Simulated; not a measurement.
# FeNi3: structure and electronic properties, part 3 of 3

This session takes FeNi3 and sets out to relax cell and atoms, see whether it has a gap, which orbitals make up the states near it and how charge is shared and compare with the cell as listed.

DFT PBE, scalar-relativistic, plane waves, PAW. Earlier steps stand in the parts before.

## 6. Changed: mp_grid.shift [0.5, 0.5, 0.5], dispersion d4, accuracy medium, ecutwfc left out

Input file input.yaml:

```yaml
crystal:
  lattice:
    - [3.545, 0.0, 0.0]
    - [0.0, 3.545, 0.0]
    - [0.0, 0.0, 3.545]
  atoms:
    - { symbol: Fe, position: [0.0, 0.0, 0.0], spin: 3.2 }
    - { symbol: Ni, position: [0.0, 0.5, 0.5], spin: 0.75 }
    - { symbol: Ni, position: [0.5, 0.0, 0.5], spin: 0.75 }
    - { symbol: Ni, position: [0.5, 0.5, 0.0], spin: 0.75 }
kpoints:
  mp_grid: { grid: [12, 12, 12], shift: [0.5, 0.5, 0.5] }
hamiltonian:
  xc: pbe
  dispersion: d4
scf:
  occupations: { method: gaussian, width: 0.1 }
output:
  forces: true
  eigenvalues: true
  stress: true
magnetization:
  spin_polarized: true
accuracy: medium
```

Launch:

```sh
$ dft run input.yaml --threads 1 --pin off --max-ram 2560MiB --backend cpu --events-out ev --progress --plain --runs-dir out
```

Standard output:

```text
Warning: RAYON_NUM_THREADS=1 ignored (pool sized by the plan → 1); use --threads N
Engine: dft, x86_64-unknown-linux-gnu
Pseudopotentials: kind: paw
Pseudopotential: Fe, paw, valence charge 16, recommended cutoff 420 eV (normal), Fe.paw
Pseudopotential: Ni, paw, valence charge 18, recommended cutoff 420 eV (normal), Ni.paw
Functional definition: PBE
  parameter kappa = 0.804
  parameter beta = 0.06672455060314922
  exchange = pbe_x(kappa = kappa, mu = beta*pi^2/3)
  correlation = pbe_c(beta = beta)
Crystal: 4 atoms, lattice volume = 44.550 Å³
Basis set: ecut = 420 eV, 895 PW (Γ), exchange–correlation on 48×48×48 points (8 copies of the dense FFT grid, shifted against one another)
Bands: 46, of which v1, the nominal top of the filled ones, is band 35 counted from 1 (34 counted from 0)
Symmetry: 48 space group operations
Space group: Pm-3m (ITA 221), of the structure as read, at distance tolerance 3.5e-5 Å
Magnetic group: BNS 221.92 (UNI 1594), of the structure as read, at distance tolerance 3.5e-5 Å
k-points: 56 of 1728
Non-local potential: Fe, projectors of the file, l = 0: 3, l = 1: 2, l = 2: 3, l = 3: 1
Non-local potential: Ni, projectors of the file, l = 0: 3, l = 1: 2, l = 2: 3, l = 3: 1
PAW form: soft (Blöchl's): semilocal exchange-correlation on the pseudo side does not see the compensation charge
PAW one-centre angular grid: Fe, 590 points (default); XC on 64 Gauss nodes
PAW one-centre angular grid: Ni, 590 points (default); XC on 64 Gauss nodes
Initial density: superposition of atomic densities (chi_scale 0.1, normalization cell)
Starting moments: Σ|m| = 5.45 μB on 4 of 4 sites
Initial wavefunctions: pseudopotential atomic-orbital guess
Functional: x = pbe(κ = 0.804, μ = 0.2195149727645171), c = pbe(β = 0.06672455060314922)
SCF iter   1: F=—  HF=-21999.418940 eV  |F-HF|=—  |Δ(HF+E_count)|=         —  Δρ=8.22e-2 (↑2.94e-2 ↓8.22e-2)  dr2=2.73e0  dr2_m=5.72e-1  M=5.421 μB ∫|m|=5.677 μB  β_m=0.30  ethr=3.10e-3  ⟨swp⟩=4.9  Hψ=15970  notcnv=0  defer=115
Mixer restart at iter 1: flushing history
preconditioner: auto → Kerker (q_TF=auto, 2.942 Å⁻¹)  [metal: Δε(μ)=0.025 eV  Ē_g=8.944 eV  σ=0.100 eV  W_gap=0.14  n_scr=18 (ndim 8)  ℏωp=34.3 eV  f_vac=0.000  D(μ)=3.10/eV (n_scr^D=32)]
spin=Collinear: Kerker preconditioning applied to the charge; magnetization (m = ρ↑ − ρ↓) channel mixes plain (no charge-response kernel on spin).
SCF iter   2: F=—  HF=-21998.801499 eV  |F-HF|=—  |Δ(HF+E_count)|=   6.17e-1  Δρ=2.83e-2 (↑2.53e-2 ↓2.83e-2)  dr2=4.58e-1  dr2_m=1.50e-1  M=5.243 μB ∫|m|=5.560 μB  β_m=0.34  ethr=3.10e-3  ⟨swp⟩=2.5  Hψ=8269  notcnv=0  defer=467
SCF iter   3: F=—  HF=-21999.942146 eV  |F-HF|=—  |Δ(HF+E_count)|=    1.14e0  Δρ=1.88e-2 (↑1.88e-2 ↓1.66e-2)  dr2=2.00e-1  dr2_m=6.07e-2  M=5.149 μB ∫|m|=5.512 μB  β_m=0.58  ethr=6.54e-4  ⟨swp⟩=2.9  Hψ=7667  notcnv=0  defer=467
SCF iter   4: F=—  HF=-22001.453377 eV  |F-HF|=—  |Δ(HF+E_count)|=    1.51e0  Δρ=2.66e-2 (↑1.25e-2 ↓2.66e-2)  dr2=4.66e-1  dr2_m=2.90e-2  M=4.899 μB ∫|m|=5.350 μB  β_m=0.62  ethr=2.86e-4  ⟨swp⟩=2.4  Hψ=8449  notcnv=0  defer=462
SCF iter   5: F=—  HF=-22001.657057 eV  |F-HF|=—  |Δ(HF+E_count)|=   2.04e-1  Δρ=1.43e-2 (↑8.47e-3 ↓1.43e-2)  dr2=1.45e-1  dr2_m=8.30e-3  M=4.844 μB ∫|m|=5.317 μB  β_m=0.69  ethr=2.86e-4  ⟨swp⟩=2.1  Hψ=7676  notcnv=0  defer=452
SCF iter   6: F=—  HF=-22001.694303 eV  |F-HF|=—  |Δ(HF+E_count)|=   3.72e-2  Δρ=2.15e-3 (↑2.09e-3 ↓2.15e-3)  dr2=6.06e-3  dr2_m=2.18e-4  M=4.822 μB ∫|m|=5.304 μB  β_m=0.84  ethr=2.07e-4  ⟨swp⟩=2.0  Hψ=7750  notcnv=0  defer=451
SCF iter   7: F=—  HF=-22001.703573 eV  |F-HF|=—  |Δ(HF+E_count)|=   9.27e-3  Δρ=1.45e-3 (↑5.58e-4 ↓1.45e-3)  dr2=1.17e-3  dr2_m=2.11e-4  M=4.811 μB ∫|m|=5.304 μB  β_m=0.87  ethr=8.66e-6  ⟨swp⟩=2.0  Hψ=7605  notcnv=0  defer=449
SCF iter   8: F=—  HF=-22001.703624 eV  |F-HF|=—  |Δ(HF+E_count)|=   5.09e-5  Δρ=1.11e-3 (↑3.89e-4 ↓1.11e-3)  dr2=5.54e-4  dr2_m=6.77e-5  M=4.808 μB ∫|m|=5.303 μB  β_m=0.94  ethr=1.67e-6  ⟨swp⟩=2.1  Hψ=8268  notcnv=0  defer=449
SCF iter   9: F=—  HF=-22001.703757 eV  |F-HF|=—  |Δ(HF+E_count)|=   1.33e-4  Δρ=2.69e-4 (↑1.12e-4 ↓2.69e-4)  dr2=4.18e-5  dr2_m=4.16e-6  M=4.806 μB ∫|m|=5.301 μB  β_m=0.97  ethr=7.92e-7  ⟨swp⟩=2.0  Hψ=6644  notcnv=0  defer=449
SCF iter  10: F=—  HF=-22001.703759 eV  |F-HF|=—  |Δ(HF+E_count)|=   2.59e-6  Δρ=4.34e-5 (↑2.35e-5 ↓4.34e-5)  dr2=1.04e-6  dr2_m=2.01e-7  M=4.806 μB ∫|m|=5.302 μB  β_m=0.98  ethr=5.97e-8  ⟨swp⟩=1.9  Hψ=6807  notcnv=0  defer=449
SCF iter  11: F=—  HF=-22001.703760 eV  |F-HF|=—  |Δ(HF+E_count)|=   1.18e-7  Δρ=2.36e-5 (↑1.69e-5 ↓2.36e-5)  dr2=4.04e-7  dr2_m=1.49e-8  M=4.806 μB ∫|m|=5.301 μB  β_m=0.87  ethr=1.49e-9  ⟨swp⟩=1.5  Hψ=5219  notcnv=0  defer=449
SCF iter  12: F=—  HF=-22001.703759 eV  |F-HF|=—  |Δ(HF+E_count)|=   1.36e-7  Δρ=2.09e-5 (↑9.01e-6 ↓2.09e-5)  dr2=2.49e-7  dr2_m=1.78e-8  M=4.806 μB ∫|m|=5.301 μB  β_m=0.77  ethr=5.77e-10  ⟨swp⟩=2.3  Hψ=8187  notcnv=0  defer=449
SCF iter  13: F=—  HF=-22001.703759 eV  |F-HF|=—  |Δ(HF+E_count)|=   1.76e-8  Δρ=5.62e-6 (↑3.31e-6 ↓5.62e-6)  dr2=2.08e-8  dr2_m=9.15e-10  M=4.806 μB ∫|m|=5.301 μB  β_m=0.88  ethr=3.56e-10  ⟨swp⟩=2.2  Hψ=6207  notcnv=0  defer=449
SCF iter  14: F=-22001.703759 eV  HF=-22001.703759 eV  |F-HF|=1.46e-8  |Δ(HF+E_count)|=   6.82e-9  Δρ=5.31e-6 (↑1.38e-6 ↓5.31e-6)  dr2=1.62e-8  dr2_m=1.76e-9  M=4.806 μB ∫|m|=5.302 μB  ethr=2.98e-11  ⟨swp⟩=7.2  Hψ=21203  notcnv=0
SCF 1 converged in 14 iterations: F = -22001.703759 eV  dr2 = 1.62e-8
SCF converged after 14 iterations
Magnetization: 4.8060 μB (37.4030 up, 32.5970 down)
Absolute magnetization: 5.3043 μB (∫|ρ↑−ρ↓|, with the PAW one-centre terms)
Spin contamination: 0.1056 ħ² per cell (⟨S²⟩ above its minimum at these occupations)
Per-site moments (μB) at R_I (Å): [(2.912185720383017, 1.0340110849638533), (0.6826571347812598, 1.0340110849638533), (0.6826571347812598, 1.0340110849638533), (0.6826571347812591, 1.0340110849638533)]
Free energy (F): -22001.703759 eV
Harris-Foulkes:  -22001.703759 eV  (|F-HF|=1.46e-8)
Internal energy: -22001.688120 eV  (E = F + TS)
E sigma→0 (E₀):  -22001.695940 eV
Entropy (-TS):   -0.015639 eV (-3.910 meV/atom)
Fermi energy:    18.275370 eV
--- Per-component energies (eV) ---
  E_band       = -1082.237500
  E_kinetic    = 1194.123827
  E_local      = -12495.344021  (includes V_loc(G=0)·N_el)
  E_nonlocal   = 2126.168503
  E_hartree    = 5223.220288
  E_xc         = -371.880157
  E_vxc        = -479.289840  (∫ρ·V_xc dr)
  E_paw        = -6255.641920  (= ΣΔE_a)
  E_vpaw       = -1874.349734  (= ΣTr[D̂ρ^β])
  E_aug_tail   = 0.001719  (compensation charges beyond the density's cutoff)
  E_ewald      = -11420.645946
  E_disp       = -1.690413  (pairwise vdW)
  E_smearing   = -0.015639  (= −TS)
  E_closure    = -0.000000  (closes the sum)
  Σ components = -22001.703759   (vs F -22001.703759, Δ=0.00e0)
--- Forces (eV/Å), atoms counted from 1 ---
  atom   1  Fe    -0.00000000    -0.00000000     0.00000000
  atom   2  Ni     0.00000000    -0.00000000    -0.00000000
  atom   3  Ni     0.00000000    -0.00000000     0.00000000
  atom   4  Ni     0.00000000     0.00000000     0.00000000
  max |Σ_I F_I| component: 1.84e-28 eV/Å
--- Stress (GPa, compression-positive) ---
       -5.903503       0.000000      -0.000000
        0.000000      -5.903503       0.000000
       -0.000000       0.000000      -5.903503
  P = ⅓ Tr σ = -5.9035 GPa (-59.035 kbar)
--- Band table (eV; the first three rows and the last of 112) ---
  k-point 0 ↑: bands = ["-85.5038", "-85.4742", "-85.4742", "-70.9061", "-45.9364", "-45.9345", "-45.9345", "-45.8695", "-45.8695", "-45.8680", "-45.7960", "-45.7935", "-45.7935", "-36.9338", "-36.9337", "-36.9337", "9.1554", "12.9605", "12.9605", "13.6201", "13.6990", "13.6990", "13.7042", "15.5305", "15.5654", "15.5654", "16.5776", "16.5776", "17.3966", "17.3966", "17.4284", "17.4311", "17.4800", "17.4800", "17.5689", "17.5689", "17.6101", "20.4358", "20.4358", "20.4497", "27.2187", "27.2187", "27.6095", "31.9522", "31.9522", "32.3860"]
  k-point 1 ↑: bands = ["-85.5029", "-85.4751", "-85.4742", "-70.9061", "-45.9350", "-45.9320", "-45.9294", "-45.8713", "-45.8701", "-45.8671", "-45.8013", "-45.7953", "-45.7944", "-36.9344", "-36.9338", "-36.9338", "9.3344", "13.0148", "13.0443", "13.6846", "13.7506", "13.7602", "13.7686", "15.4701", "15.6095", "15.6116", "16.5108", "16.5981", "17.0976", "17.1089", "17.3198", "17.3500", "17.3689", "17.3742", "17.5083", "17.5356", "17.6034", "19.6114", "20.9450", "20.9539", "27.2690", "27.4914", "28.5245", "30.9392", "31.1103", "32.2212"]
  k-point 2 ↑: bands = ["-85.5012", "-85.4768", "-85.4742", "-70.9060", "-45.9306", "-45.9272", "-45.9214", "-45.8736", "-45.8714", "-45.8665", "-45.8098", "-45.7985", "-45.7973", "-36.9357", "-36.9340", "-36.9339", "9.6865", "13.0823", "13.1987", "13.8123", "13.8538", "13.8821", "13.8934", "15.3499", "15.6974", "15.6990", "16.3804", "16.5840", "16.5996", "16.6576", "17.1396", "17.1870", "17.2220", "17.2522", "17.4157", "17.5309", "17.6031", "18.5066", "21.7435", "21.7525", "27.3738", "27.5973", "29.7267", "29.8695", "30.2791", "31.4434"]
  k-point 55 ↓: bands = ["-84.5937", "-84.5932", "-84.5932", "-67.5316", "-45.0997", "-45.0709", "-45.0707", "-45.0707", "-44.9524", "-44.9524", "-44.9521", "-44.9246", "-44.9246", "-33.6405", "-33.6404", "-33.6404", "13.7320", "13.8111", "13.8111", "13.9170", "16.3822", "16.3822", "16.4284", "16.5054", "16.5828", "16.5828", "16.8613", "16.8613", "17.4453", "17.4663", "17.4663", "17.5841", "18.3437", "18.5148", "18.5148", "19.0681", "19.0681", "19.2930", "19.4994", "19.4994", "24.5179", "24.5179", "24.6934", "25.1274", "39.0519", "39.0519"]
```

Run time: 12 s. Hardware: 1 thread of Intel Xeon Platinum 8559C (Emerald Rapids), shared host; peak memory 0.66 GiB.

| run | ending | energy change | pressure (GPa) | gap (eV) | abs. moment (μB) | force (eV/Å) | cycles | time |
| --- | --- | --- | --- | --- | --- | --- | --- | --- |
| step 5 | converged | 0 | -0.2 | 0.00 | 5.31 | 0.00 | 14 | 21 s |
| variant | converged | -421.9 meV/atom (offset of the dispersion model) | -5.9 | 0.00 | 5.30 | 0.00 | 14 | 12 s |

Changing the k-point mesh, dispersion term and accuracy level moves the energy by -421.9 meV/atom, and the pressure goes from -0.2 to -5.9 GPa. Cost: 12 s against 21 s.

## 7. What came out

This closing draws on all 3 parts. Changes of volume or cell count from the first structure of part 1.

```
                                                                                                         quantity                                                                      value
                                                                                                     relaxed cell  a = 3.544 Å, b = 3.544 Å, c = 3.544 Å, α = 90.00°, β = 90.00°, γ = 90.00°
                                                                                             space group (0.01 Å)                                                            Pm-3m (No. 221)
                                                                                                           volume                                                              11.13 Å³/atom
                                          formation energy (elements from runs with the same settings, not shown)                                                              -0.09 eV/atom
                                                                                                     total moment                                                               4.81 μB/cell
                                                                                                              gap                                                               none (metal)
                                                                                        states at the Fermi level                                                       3.45 per eV per cell
                                                                                                    Bader charges                                                       Fe +0.41, Ni -0.14 e
                                                                                                      listed cell            0.0 meV/atom above the relaxed cell, -0.2 GPa, gap none (metal)
step 6, run with mp_grid.shift [0.5, 0.5, 0.5], dispersion d4, accuracy medium, ecutwfc left out (against step 5)                   -421.9 meV/atom; the pressure goes from -0.2 to -5.9 GPa
```

The volume hardly moved (-0.1 %). Bands cross the Fermi level: a metal at this level of theory. Of the projected weight within 0.25 eV of the Fermi level, the largest part is Ni 3d (76 %). Bader charges reach 0.4 e, so charge transfer in this metal is moderate. Held at the listed cell, the crystal is under -0.2 GPa and lies 0.0 meV/atom higher.
